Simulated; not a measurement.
**BeBH (singlet): from Hartree-Fock to the top rungs at angle B1–Be2–H3 = 103.1°, cc-pVDZ**

Aim: climb from Hartree-Fock through coupled cluster and multireference methods for BeBH (singlet) at one geometry and basis, and see what each rung misses.

Method: cc-pVDZ, core rule «outside noble gas», up to 2 orbitals frozen; program: unnamed code, Gaussian basis.

To be run: UHF; CCSD(T) on RHF; CCSD(T) on UHF; BCCD(T) on RHF; CISD; CCSDT(Q) on RHF; CCSDT(Q) on UHF; CCSDTQ on RHF; CASSCF and MRCISD+Q, 2 electrons in 2 orbitals; CASSCF and NEVPT2, 2 electrons in 2 orbitals.

29 further runs of the same task are left out: 21 for a known fault of the program, 6 that didn't finish, 2 set aside as unsound or not needed.

**1. The geometry**

The geometry derives from a PBE0/def2-TZVP stationary point (not a proven minimum). One angle is set to the value named; bond lengths are kept.

3 atoms, charge 0, spin multiplicity 1.

Atoms are counted from 1 here; the program's logs count them from 0.

Bond lengths: B1–Be2 2.042 Å, Be2–H3 1.345 Å. Angles: B1–Be2–H3 103.1°.

Coordinates:

```csv
atom,x (Å),y (Å),z (Å)
B1,0.5704,0.0000,0.8203
Be2,-0.6996,0.0000,-0.7792
H3,0.1366,0.0000,-1.8322
```

In the tables R marks a restricted determinant and U an unrestricted one; 'pair' is the active space of 2 electrons in 2 orbitals; energies count from the table's Hartree-Fock row.

**2. UHF**

in.yaml

```yaml
crystal:
  periodic: [false, false, false]
  atoms:
    - {symbol: B, position_ang: [0.570446, 0.000000, 0.820344]}
    - {symbol: Be, position_ang: [-0.699582, 0.000000, -0.779162]}
    - {symbol: H, position_ang: [0.136582, 0.000000, -1.832249]}
basis:
  gaussian: {orbitals: cc-pVDZ}
magnetization: {spin_polarized: true, initial_magnetization: 0}
hamiltonian: {xc: hf}
output: {orbitals: {seedname: orbitals}}
```

Command:

```
dft run in.yaml --threads 1 --pin off --events-out ev --progress --plain --max-ram 2393MiB
```

The log of the run:

```text
Functional definition: HF
  name "HF"
  cite "Fock, Z. Phys. 61, 126 (1930) doi:10.1007/BF01340294"
  parent pbe
  exchange = exact_x
  correlation = 0
305 factors; integrals over basis functions are off by at most 1.1e-3 eV
mean field evaluation 1: about -1078.6303 eV, gradient 7.6e0 eV
mean field evaluation 2: about -1078.6695 eV, gradient 7.7e0 eV
mean field evaluation 4: about -1079.9720 eV, gradient 1.5e0 eV
mean field evaluation 8: about -1080.0696 eV, gradient 3.4e-2 eV
mean field evaluation 16: about -1080.1975 eV, gradient 8.2e-1 eV
mean field evaluation 32: about -1080.5058 eV, gradient 7.0e-4 eV
mean field evaluation 64: about -1080.4999 eV, gradient 8.4e-3 eV
mean field evaluation 96: about -1080.5018 eV, gradient 9.4e-3 eV
mean field evaluation 128: about -1080.4995 eV, gradient 5.9e-2 eV
mean field evaluation 160: about -1079.8369 eV, gradient 3.7e0 eV
mean field evaluation 192: about -1080.0022 eV, gradient 4.8e-1 eV
mean field evaluation 224: about -1079.8297 eV, gradient 1.9e0 eV
mean field evaluation 256: about -1079.5181 eV, gradient 2.5e0 eV
mean field evaluation 288: about -1078.5913 eV, gradient 4.2e0 eV
mean field evaluation 320: about -1080.1052 eV, gradient 3.1e-4 eV
mean field -1080.50581718 eV, -39.7078563884 hartree, gradient 4.3e-6 eV, S^2 0.828734; 8 other end points of the search recorded, 0 dependent functions left out
reference -1080.50581718 eV, -39.7078563884 hartree; 5, 5 occupied and 28, 28 virtual orbitals, 305 factors
Total energy: -1080.50581718 eV, -39.7078563884 hartree
```

Run time: 1 s. Hardware: 1 thread of AMD EPYC 9B45, shared host.

From the report: ⟨S²⟩ of the determinant 0.829 (pure singlet: 0.00). The determinant is far from a pure spin state, so its energy mixes those of several spin states (harmless only where they are near-degenerate, as at dissociation).

The unrestricted solution breaks the spin symmetry, so the restricted determinant is unstable here.

**3. CCSD(T) on RHF**

Edit in.yaml of step 2 so:

```diff
@@ -8,4 +8,3 @@
   gaussian: {orbitals: cc-pVDZ}
-magnetization: {spin_polarized: true, initial_magnetization: 0}
-hamiltonian: {xc: hf}
-output: {orbitals: {seedname: orbitals}}
+magnetization: {spin_polarized: false}
+correlation: {method: ccsd_t, electrons: outside_noble_gas}
```

Launched as before.

The log of the run (excerpt; [...] marks lines left out):

```text
Functional definition: HF
  name "HF"
  cite "Fock, Z. Phys. 61, 126 (1930) doi:10.1007/BF01340294"
  parent pbe
[...]
305 factors; integrals over basis functions are off by at most 1.1e-3 eV
[...]
mean field -1080.06958262 eV, -39.6918250637 hartree, gradient 2.3e-6 eV, S^2 0.000000; 5 other end points of the search recorded, 0 dependent functions left out; unrestricted orbitals would lower it
determinant -1080.06958262 eV, -39.6918250637 hartree, with singles and doubles -1083.71473078 eV, -39.8257817881 hartree
determinant -1077.43546977 eV, -39.5950232022 hartree, with singles and doubles -1081.23622865 eV, -39.7346985148 hartree
determinant -1076.96631784 eV, -39.5777821868 hartree, with singles and doubles -1080.87226035 eV, -39.7213229262 hartree
2 core orbitals not correlated: weight in the atoms' cores, before any rotation towards them, 1.000 or more for the frozen orbitals, at most 0.000 for the correlated occupied ones
reference -1080.06958262 eV, -39.6918250637 hartree; 3, 3 occupied and 28, 28 virtual orbitals, 305 factors
second order -2.58058417 eV of doubles, -0.00000000 eV of singles
cycle   1  -3.64431564 eV  change    8.3e-4 eV  update   3.3e-3
[...]
cycle  12  -3.64533423 eV  change   -1.3e-6 eV  update   3.2e-6
perturbative correction -0.11466748 eV, -0.0042139521 hartree
Total energy: -1083.82958433 eV, -39.8300025779 hartree
```

It took 0.24 s on 1 thread of AMD EPYC 9B45, shared host.

From the report: correlation -3.7600 eV; T1 0.040; largest double amplitude 0.13.

**4. CCSD(T) on UHF**

Edit in.yaml of step 3 so:

```diff
@@ -8,3 +8,3 @@
   gaussian: {orbitals: cc-pVDZ}
-magnetization: {spin_polarized: false}
+magnetization: {spin_polarized: true, initial_magnetization: 0}
 correlation: {method: ccsd_t, electrons: outside_noble_gas}
```

Same command.

The log of the run (excerpt; [...] marks lines left out):

```text
Functional definition: HF
  name "HF"
  cite "Fock, Z. Phys. 61, 126 (1930) doi:10.1007/BF01340294"
  parent pbe
[...]
305 factors; integrals over basis functions are off by at most 1.1e-3 eV
[...]
mean field -1080.50581718 eV, -39.7078563884 hartree, gradient 4.9e-8 eV, S^2 0.828734; 22 other end points of the search recorded, 0 dependent functions left out
determinant -1080.50581718 eV, -39.7078563884 hartree, with singles and doubles -1083.61295265 eV, -39.8220415108 hartree
determinant -1080.50133974 eV, -39.7076918452 hartree, with singles and doubles -1083.62245699 eV, -39.8223907886 hartree
determinant -1080.49993077 eV, -39.7076400665 hartree, with singles and doubles -1083.60401977 eV, -39.8217132335 hartree
determinant -1080.10516084 eV, -39.6931325394 hartree, with singles and doubles -1083.15124748 eV, -39.8050741586 hartree
[...]
determinant -1080.50133974 eV, -39.7076918452 hartree, with singles and doubles -1083.69778516 eV, -39.8251590479 hartree
determinant -1080.49993077 eV, -39.7076400665 hartree, with singles and doubles -1083.69536761 eV, -39.8250702046 hartree
determinant -1080.10516084 eV, -39.6931325394 hartree, with singles and doubles -1083.17830238 eV, -39.8060684078 hartree
determinant -1080.06958262 eV, -39.6918250637 hartree, with singles and doubles -1083.71496230 eV, -39.8257902962 hartree
2 core orbitals not correlated: weight in the atoms' cores, before any rotation towards them, 1.000 or more for the frozen orbitals, at most 0.000 for the correlated occupied ones
reference -1080.50581718 eV, -39.7078563884 hartree; 3, 3 occupied and 28, 28 virtual orbitals, 305 factors
second order -2.11106545 eV of doubles, -0.00000000 eV of singles
cycle   1  -3.19092808 eV  change   -1.3e-6 eV  update   6.7e-6
[...]
cycle   8  -3.19096220 eV  change   -1.3e-6 eV  update   1.3e-6
perturbative correction -0.11786465 eV, -0.0043314460 hartree
Total energy: -1083.81464403 eV, -39.8294535322 hartree
```

Run time: 2.1 s. Hardware: 1 thread of AMD EPYC 9B45, shared host.

From the report: ⟨S²⟩ of the determinant 0.829 (pure singlet: 0.00); correlation -3.3088 eV; T1 0.154; largest double amplitude 0.10. The determinant is far from a pure spin state, so its energy mixes those of several spin states (harmless only where they are near-degenerate, as at dissociation).

**5. BCCD(T) on RHF**

Edit in.yaml of step 4 so:

```diff
@@ -8,3 +8,3 @@
   gaussian: {orbitals: cc-pVDZ}
-magnetization: {spin_polarized: true, initial_magnetization: 0}
-correlation: {method: ccsd_t, electrons: outside_noble_gas}
+magnetization: {spin_polarized: false}
+correlation: {method: bccd_t, electrons: outside_noble_gas}
```

Launched as before.

The log of the run (excerpt; [...] marks lines left out):

```text
Functional definition: HF
  name "HF"
  cite "Fock, Z. Phys. 61, 126 (1930) doi:10.1007/BF01340294"
  parent pbe
[...]
305 factors; integrals over basis functions are off by at most 1.1e-3 eV
[...]
mean field -1080.06958262 eV, -39.6918250637 hartree, gradient 2.3e-6 eV, S^2 0.000000; 5 other end points of the search recorded, 0 dependent functions left out; unrestricted orbitals would lower it
determinant -1080.06958262 eV, -39.6918250637 hartree, with singles and doubles -1083.71473078 eV, -39.8257817881 hartree
determinant -1077.43546977 eV, -39.5950232022 hartree, with singles and doubles -1081.23622865 eV, -39.7346985148 hartree
determinant -1076.96631784 eV, -39.5777821868 hartree, with singles and doubles -1080.87226035 eV, -39.7213229262 hartree
2 core orbitals not correlated: weight in the atoms' cores, before any rotation towards them, 1.000 or more for the frozen orbitals, at most 0.000 for the correlated occupied ones
reference -1080.06958262 eV, -39.6918250637 hartree; 3, 3 occupied and 28, 28 virtual orbitals, 305 factors
second order -2.58058417 eV of doubles, -0.00000000 eV of singles
cycle   1  -3.64980550 eV  change   -4.7e-3 eV  update   1.5e-2
[...]
cycle  13  -3.64310654 eV  change   -3.0e-7 eV  update   3.0e-6
perturbative correction -0.11563263 eV, -0.0042494206 hartree
Total energy: -1083.82832178 eV, -39.8299561803 hartree
```

It took 0.3 s on 1 thread of AMD EPYC 9B45, shared host.

From the report: correlation -3.7587 eV; largest double amplitude 0.14.

**6. CISD**

Edit in.yaml of step 5 so:

```diff
@@ -8,3 +8,2 @@
   gaussian: {orbitals: cc-pVDZ}
-magnetization: {spin_polarized: false}
-correlation: {method: bccd_t, electrons: outside_noble_gas}
+correlation: {active_space: {ras: {orbitals: [3, 0, 28], electrons: 6, max_holes: 2, max_particles: 2}, fixed_orbitals: true}}
```

The command is unchanged.

The log of the run:

```text
Functional definition: HF
  name "HF"
  cite "Fock, Z. Phys. 61, 126 (1930) doi:10.1007/BF01340294"
  parent pbe
  exchange = exact_x
  correlation = 0
305 factors; integrals over basis functions are off by at most 1.1e-3 eV
mean field evaluation 1: about -1078.6303 eV, gradient 1.1e1 eV
mean field evaluation 2: about -1078.6695 eV, gradient 1.1e1 eV
mean field evaluation 4: about -1079.9720 eV, gradient 2.1e0 eV
mean field evaluation 8: about -1080.0617 eV, gradient 3.8e-1 eV
mean field evaluation 16: about -1080.0696 eV, gradient 2.3e-6 eV
mean field evaluation 32: about -1077.4355 eV, gradient 1.4e-3 eV
mean field -1080.06958262 eV, -39.6918250637 hartree, gradient 2.3e-6 eV, S^2 0.000000; 4 other end points of the search recorded, 0 dependent functions left out
reference -1080.06958262 eV, -39.6918250637 hartree; 5, 5 occupied and 28, 28 virtual orbitals, 305 factors
state -1083.46394602 eV, -39.8165656179 hartree
Total energy: -1083.46394602 eV, -39.8165656179 hartree
```

Wall time 0.21 s (1 thread of AMD EPYC 9B45, shared host).

From the report: 5,335 determinants.

**7. CCSDT(Q) on RHF**

Edit in.yaml of step 6 so:

```diff
@@ -8,2 +8,3 @@
   gaussian: {orbitals: cc-pVDZ}
-correlation: {active_space: {ras: {orbitals: [3, 0, 28], electrons: 6, max_holes: 2, max_particles: 2}, fixed_orbitals: true}}
+magnetization: {spin_polarized: false}
+correlation: {method: ccsdt_q, electrons: outside_noble_gas}
```

Launched as before.

The log of the run (excerpt; [...] marks lines left out):

```text
Functional definition: HF
  name "HF"
  cite "Fock, Z. Phys. 61, 126 (1930) doi:10.1007/BF01340294"
  parent pbe
[...]
605 factors; integrals over basis functions are off by at most 2.2e-7 eV
[...]
mean field -1080.06962146 eV, -39.6918264913 hartree, gradient 7.8e-7 eV, S^2 0.000000; 5 other end points of the search recorded, 0 dependent functions left out; unrestricted orbitals would lower it
determinant -1080.06962146 eV, -39.6918264913 hartree, with singles and doubles -1083.71478281 eV, -39.8257837000 hartree
determinant -1077.43549861 eV, -39.5950242618 hartree, with singles and doubles -1081.23628131 eV, -39.7347004498 hartree
determinant -1076.96634742 eV, -39.5777832737 hartree, with singles and doubles -1080.87230918 eV, -39.7213247209 hartree
2 core orbitals not correlated: weight in the atoms' cores, before any rotation towards them, 1.000 or more for the frozen orbitals, at most 0.000 for the correlated occupied ones
reference -1080.06962146 eV, -39.6918264913 hartree; 3, 3 occupied and 28, 28 virtual orbitals, 605 factors
second order -2.58061590 eV of doubles, -0.00000000 eV of singles
cycle   1  -3.21462344 eV  change   -6.3e-1 eV  update   9.3e-2
[...]
cycle  25  -3.79354794 eV  change   -2.2e-7 eV  update   5.0e-7
perturbative correction -0.01105079 eV, -0.0004061090 hartree
Total energy: -1083.87422019 eV, -39.8316429155 hartree
```

Wall time 0.81 s (1 thread of AMD EPYC 9B45, shared host).

From the report: correlation -3.8046 eV; T1 0.052; largest double amplitude 0.16.

(Continued in part 2 of 2.)
